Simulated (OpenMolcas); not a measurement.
# A workflow on CH6O3Sn (SMILES C[Sn](O)(O)O), part 3 of 3

OpenMolcas 26.06. The steps go on from the part before.

### Step 6. The energy along one coordinate at MC-PDFT[tPBE](2,2)/ANO-RCC-VDZP (DKH2, RICD fitting) (run 5)

The input, step5.inp:

```
* CH6O3Sn MC-PDFT
>>> EXPORT MOLCAS_PRINT=2
>>> COPY $CurrDir/step2.RasOrb $Project.RasOrb
>>> ForEach K in (1, 2, 3, 4, 5, 6, 7, 8, 9)

&GATEWAY
 Coord=$CurrDir/point$K.xyz
 Basis=ANO-RCC-VDZP
 Group=NoSym
 RICD

&SEWARD

&RASSCF
 FileOrb=$Project.RasOrb
 Spin=1
 Nactel=2 0 0
 Inactive=42
 Ras2=2
 OrbListing=Nothing

&MCPDFT
 KSDFT=T:PBE
>>> EndDo
```

The run is started by

```console
$ export MOLCAS_MEM=1860
$ pymolcas step5.inp > step5.log
```

Log:

```text
--- Start Module: gateway ---

                                              &GATEWAY

                       available to each process: 1.9 GB of memory, 1 thread

++    Symmetry information:
      ---------------------

                    Character Table for C1

                             E
                    a        1  x, y, xy, Rz, z, xz, Ry, yz, Rx, I
--

++    Basis set information:
      ----------------------

      Basis set label: C.ANO-RCC...3S2P1D.

      Electronic valence basis set:
      ------------------
      Associated Effective Charge   6.000000 au
      Associated Actual Charge      6.000000 au
      Nuclear Model: Point charge

      Shell  nPrim  nBasis  Cartesian Spherical Contaminant
         s      14       3        X
         p       9       2        X
         d       4       1                 X

      Basis set label: SN.ANO-RCC...6S5P3D1F.

      Electronic valence basis set:
      ------------------
      Associated Effective Charge  50.000000 au
      Associated Actual Charge     50.000000 au
      Nuclear Model: Point charge

      Shell  nPrim  nBasis  Cartesian Spherical Contaminant
         s      22       6        X
         p      19       5        X
         d      13       3                 X
         f       5       1                 X

      Basis set label: O.ANO-RCC...3S2P1D.

      Electronic valence basis set:
      ------------------
      Associated Effective Charge   8.000000 au
      Associated Actual Charge      8.000000 au
      Nuclear Model: Point charge

      Shell  nPrim  nBasis  Cartesian Spherical Contaminant
         s      14       3        X
         p       9       2        X
         d       4       1                 X

      Basis set label: H.ANO-RCC...2S1P.

      Electronic valence basis set:
      ------------------
      Associated Effective Charge   1.000000 au
      Associated Actual Charge      1.000000 au
      Nuclear Model: Point charge

      Shell  nPrim  nBasis  Cartesian Spherical Contaminant
         s       8       2        X
         p       4       1        X
--

++    Molecular structure info:
      -------------------------

                    ************************************************
                    **** Cartesian Coordinates / bohr, angstrom ****
                    ************************************************

     Center  Label                x              y              z                     x              y              z
        1      C1              -3.066135       1.728202       0.409394             -1.622529       0.914525       0.216642
        2      SN2              0.480880      -0.053791       0.059606              0.254471      -0.028465       0.031542
        3      O3               1.267290      -2.231738       2.949016              0.670621      -1.180985       1.560552
[... 7 lines of this table left out ...]
       11      H11              1.318180      -3.864821      -2.544645              0.697551      -2.045175      -1.346568

                    ***************************************
                    *    InterNuclear Distances / bohr    *
                    ***************************************

               1 C1            2 SN2           3 O3            4 O4            5 O5            6 H6
    1 C1       0.000000
    2 SN2      3.984868        0.000000
    3 O3       6.396044        3.702781        0.000000
    4 O4       6.396983        3.702768        5.922278        0.000000
[... 6 lines of this table left out ...]
   11 H11      7.696133        4.691177        5.731479        6.940299        1.815853        9.169735

               7 H7            8 H8            9 H9           10 H10          11 H11
    7 H7       0.000000
    8 H8       3.369325        0.000000
    9 H9       9.342227        7.955708        0.000000
   10 H10      8.166274        9.341989        6.671146        0.000000
   11 H11      7.955826        8.165835        6.669986        6.670543        0.000000

                    *******************************************
                    *    InterNuclear Distances / angstrom    *
                    *******************************************

               1 C1            2 SN2           3 O3            4 O4            5 O5            6 H6
    1 C1       0.000000
    2 SN2      2.108701        0.000000
    3 O3       3.384641        1.959427        0.000000
    4 O4       3.385138        1.959420        3.133935        0.000000
[... 6 lines of this table left out ...]
   11 H11      4.072618        2.482464        3.032968        3.672648        0.960908        4.852415

               7 H7            8 H8            9 H9           10 H10          11 H11
    7 H7       0.000000
    8 H8       1.782970        0.000000
    9 H9       4.943694        4.209979        0.000000
   10 H10      4.321406        4.943568        3.530218        0.000000
   11 H11      4.210042        4.321174        3.529605        3.529899        0.000000

                    **************************************
                    *    Valence Bond Angles / degree    *
                    **************************************
                          Atom centers                 Phi
                      6 H6       1 C1       7 H7       109.89
                      6 H6       1 C1       8 H8       109.89
                      7 H7       1 C1       8 H8       109.89
--

            Nuclear Potential Energy            561.09302898 au

--- Stop Module: gateway /rc=_RC_ALL_IS_WELL_ ---
--- Module gateway spent 6 seconds ---

--- Start Module: seward ---

                                              &SEWARD

[... 135 lines left out ...]
      Convergence after 10 iterations
[... 12 lines left out ...]
      conf/sym  11     Coeff  Weight
[... 14 lines left out ...]
      RASSCF energy for state  1                  -6438.72416026
[... 42 lines left out ...]
      Dipole Moment (debye):
[... 136 lines left out ...]
      Wave function energy weight                0.00
[... 269 lines left out ...]
      Nuclear repulsion energy =  560.41820129
[... 90 lines left out ...]
      printout of CI-coefficients larger than  0.05 for root  1
[... 9 lines left out ...]
      *                                                    Final results                                                     *
[... 19 lines left out ...]
::    RASSCF root number  1 Total energy:  -6438.73548465
[... 110 lines left out ...]
      Spin density orbitals for root   1 are written to the SPDORB.1 file
[... 117 lines left out ...]
      Total MCPDFT energy for state   1                                 -6442.19823119
[... 287 lines left out ...]
      Convergence after 10 iterations
[... 12 lines left out ...]
      conf/sym  11     Coeff  Weight
[... 14 lines left out ...]
      RASSCF energy for state  1                  -6438.73115234
[... 42 lines left out ...]
      Dipole Moment (debye):
[... 136 lines left out ...]
      Wave function energy weight                0.00
[... 269 lines left out ...]
      Nuclear repulsion energy =  558.99291642
[... 90 lines left out ...]
      printout of CI-coefficients larger than  0.05 for root  1
[... 9 lines left out ...]
      *                                                    Final results                                                     *
[... 19 lines left out ...]
::    RASSCF root number  1 Total energy:  -6438.71095616
[... 110 lines left out ...]
      Spin density orbitals for root   1 are written to the SPDORB.1 file
[... 117 lines left out ...]
      Total MCPDFT energy for state   1                                 -6442.17157042
[... 287 lines left out ...]
      Convergence after 11 iterations
[... 12 lines left out ...]
      conf/sym  11     Coeff  Weight
[... 14 lines left out ...]
      RASSCF energy for state  1                  -6438.67634850
[... 42 lines left out ...]
      Dipole Moment (debye):
[... 136 lines left out ...]
      Wave function energy weight                0.00
[... 267 lines left out ...]
      Nuclear repulsion energy =  556.99639612
[... 90 lines left out ...]
      printout of CI-coefficients larger than  0.05 for root  1
[... 9 lines left out ...]
      *                                                    Final results                                                     *
[... 19 lines left out ...]
::    RASSCF root number  1 Total energy:  -6438.63687445
[... 110 lines left out ...]
      Spin density orbitals for root   1 are written to the SPDORB.1 file
[... 117 lines left out ...]
      Total MCPDFT energy for state   1                                 -6442.09034996
[... 285 lines left out ...]
      Convergence after 11 iterations
[... 12 lines left out ...]
      conf/sym  11     Coeff  Weight
[... 14 lines left out ...]
      RASSCF energy for state  1                  -6438.60326751
[... 42 lines left out ...]
      Dipole Moment (debye):
[... 136 lines left out ...]
      Wave function energy weight                0.00
[... 267 lines left out ...]
      Nuclear repulsion energy =  554.71485732
[... 90 lines left out ...]
      printout of CI-coefficients larger than  0.05 for root  1
[... 9 lines left out ...]
      *                                                    Final results                                                     *
[... 19 lines left out ...]
::    RASSCF root number  1 Total energy:  -6438.58050693
[... 109 lines left out ...]
      Spin density orbitals for root   1 are written to the SPDORB.1 file
[... 117 lines left out ...]
      Total MCPDFT energy for state   1                                 -6442.02062840
[... 285 lines left out ...]
      Convergence after 10 iterations
[... 12 lines left out ...]
      conf/sym  11     Coeff  Weight
[... 14 lines left out ...]
      RASSCF energy for state  1                  -6438.57085576
[... 42 lines left out ...]
      Dipole Moment (debye):
[... 52 lines left out ...]
      NBO located      0.995 non-bonded electrons on atom SN2
      NBO located      0.997 non-bonded electrons on atom SN2
      NBO located      0.997 non-bonded electrons on atom SN2
      NBO located      1.000 non-bonded electrons on atom SN2
      NBO located      1.000 non-bonded electrons on atom SN2
      NBO located      1.000 non-bonded electrons on atom SN2
      NBO located      1.000 non-bonded electrons on atom SN2
      NBO located      1.000 non-bonded electrons on atom SN2
      NBO located      1.000 non-bonded electrons on atom SN2
      NBO located      1.000 non-bonded electrons on atom SN2
      NBO located      1.000 non-bonded electrons on atom SN2
      NBO located      1.000 non-bonded electrons on atom SN2
      NBO located      1.000 non-bonded electrons on atom SN2
      NBO located      1.000 non-bonded electrons on atom SN2
      NBO located      1.000 non-bonded electrons on atom SN2
      NBO located      1.000 non-bonded electrons on atom SN2
      NBO located      1.000 non-bonded electrons on atom SN2
      NBO located      0.999 non-bonded electrons on atom O3
      NBO located      0.999 non-bonded electrons on atom O4
      NBO located      0.999 non-bonded electrons on atom O5
      The remaining   17.187 electrons are to be considered as diffuse
--

--

      Average orbitals are written to the RASORB file
      Natural orbitals for root   1 are written to the RASORB.1 file
      Spin density orbitals for root   1 are written to the SPDORB.1 file

--- Stop Module: rasscf /rc=_RC_ALL_IS_WELL_ ---
--- Module rasscf spent 11 seconds ---

--- Start Module: mcpdft ---

                                              &MCPDFT

                       available to each process: 1.9 GB of memory, 1 thread

 ###############################################################################
 ###    WARNING: Deprecation warning: KSDF should be replaced                ###
 ###    with FUNC keyword                                                    ###
 ###############################################################################

++    Wave function specifications:
      -----------------------------

      Number of closed shell electrons          84
      Number of electrons in active shells       2
      Max number of holes in RAS1 space          0
      Max nr of electrons in RAS3 space          0
      Number of inactive orbitals               42
      Number of active orbitals                  2
      Number of secondary orbitals              85
      Spin quantum number                      0.0
      State symmetry                             1
      Number of CSFs                             3
      Number of RASSCF root(s) available         1
--

++    Orbital specifications:
      -----------------------

      Symmetry species                           1
                                                 a
      Frozen orbitals                            0
      Inactive orbitals                         42
      Active orbitals                            2
      RAS1 orbitals                              0
      RAS2 orbitals                              2
      RAS3 orbitals                              0
      Secondary orbitals                        85
      Deleted orbitals                           0
      Number of basis functions                129
--

++    MCPDFT specifications:
      ----------------------

      Cholesky decomposition                     On
      Type of calculation                        MC-PDFT
      On-Top Functional                          T:PBE
      Exchange scaling factor                    1.00
      Correlation scaling factor                 1.00
      Wave function energy weight                0.00
--

      Numerical integration parameters
      --------------------------------
      Radial quadrature type:                         MHL
      Size of radial grid:                            75
      Lebedev angular grid:                           29
      Angular grid pruned with the crowding factor:  3.00E+00
                                 and fading factor:  6.00E+00
      Screening threshold for integral computation:   1.00E-11
      Radial quadrature accuracy:                     1.00E-25
      Maximum batch size:                             128
      AO values are stored on disk

++    DFT functional specifications:
      ------------------------------
      Using Libxc version: 6.2.2
      Please cite the following reference:
      S. Lehtola, C. Steigemann, M. J.T. Oliveira, and M. A.L. Marques.,  SoftwareX 7, 1–5 (2018) doi:10.1016/j.softx.2017.11.002

      * Perdew, Burke & Ernzerhof
        - J. P. Perdew, K. Burke, and M. Ernzerhof.,  Phys. Rev. Lett. 77, 3865 (1996) doi:10.1103/PhysRevLett.77.3865
        - J. P. Perdew, K. Burke, and M. Ernzerhof.,  Phys. Rev. Lett. 78, 1396 (1997) doi:10.1103/PhysRevLett.78.1396
      * Perdew, Burke & Ernzerhof
        - J. P. Perdew, K. Burke, and M. Ernzerhof.,  Phys. Rev. Lett. 77, 3865 (1996) doi:10.1103/PhysRevLett.77.3865
        - J. P. Perdew, K. Burke, and M. Ernzerhof.,  Phys. Rev. Lett. 78, 1396 (1997) doi:10.1103/PhysRevLett.78.1396
--
   File JOBOLD not found -- use JOBIPH.
      The MO-coefficients are taken from the file:
      JOBIPH
 Reference MC-SCF energies taken from JOBIPH

++    MC-PDFT RESULTS, STATE 0001
      ---------------------------

      MCSCF reference energy                                            -6438.57085576

      Integrated total density:                                                 86.000
      Integrated alpha density before functional transformation:                43.000
      Integrated  beta density before functional transformation:                43.000
      Integrated alpha density  after functional transformation:                43.960
      Integrated  beta density  after functional transformation:                42.040
      Integrated alpha tau     before functional transformation:                 0.000
      Integrated  beta tau     before functional transformation:                 0.000
      Integrated alpha tau      after functional transformation:                 0.000
      Integrated  beta tau      after functional transformation:                 0.000
      NOTE:
      Densities after transformation are intermediate quantities
      and should not be interpreted as real spin densities

      Exchange energy scaling factor                                          1.000000
      Correlation energy scaling factor                                       1.000000

      Integrated alpha exchange energy                                      -98.290644
      Integrated beta  exchange energy                                      -97.543309
      Integrated  correlation   energy                                       -3.838536

      Nuclear Repulsion energy                                            553.25626240
      CASSCF contribution energy                                        -6242.33534048
      On-top energy                                                      -199.67248914

      Total MCPDFT energy for state   1                                 -6442.00782962
--

::    MCPDFT root number  1 Total energy:  -6442.00782962

--- Stop Module: mcpdft /rc=_RC_ALL_IS_WELL_ ---
--- Module mcpdft spent 3 seconds ---

>>> END FOREACH

.##################.
.# Happy landing! #.
.##################.

    Timing: Wall=271.37 User=256.65 System=14.54
```

It took 4.5 min on 1 thread of Arm Neoverse V1, shared host; peak memory 0.37 GiB.

The scan, from its lowest point:

| H6–C1 (Å) | energy (kJ/mol) |
| --- | --- |
| 0.980 | 27.6 |
| 1.089 | 0.0 |
| 1.198 | 13.4 |
| 1.361 | 70.0 |
| 1.579 | 167.6 |
| 1.851 | 283.2 |
| 2.178 | 388.7 |
| 2.614 | 466.3 |
| 3.267 | 499.9 |

### Step 7. Outcome

What follows sums up all 3 parts.

| quantity | value |
| --- | --- |
| run 1, HF/ANO-RCC-MB: total energy | -6438.31934 Eh |
| run 1, HF/ANO-RCC-MB: dipole moment | 0.03 D |
| run 1, HF/ANO-RCC-MB: HOMO energy | -12.34 eV |
| run 1, HF/ANO-RCC-MB: LUMO energy | 3.60 eV |
| run 1, HF/ANO-RCC-MB: HOMO–LUMO gap | 15.94 eV |
| run 2, CASSCF(2,2)/ANO-RCC-VDZP: total energy | -6438.73549 Eh |
| run 2, CASSCF(2,2)/ANO-RCC-VDZP: dipole moment (CASSCF density) | 0.67 D |
| run 3, CASPT2(2,2)/ANO-RCC-VDZP: lowest energy of the scan | -6439.89726 Eh |
| run 4, SC-NEVPT2(2,2)/ANO-RCC-VDZP: lowest energy of the scan | -6439.89460 Eh |
| run 5, MC-PDFT[tPBE](2,2)/ANO-RCC-VDZP: lowest energy of the scan | -6442.19823 Eh |
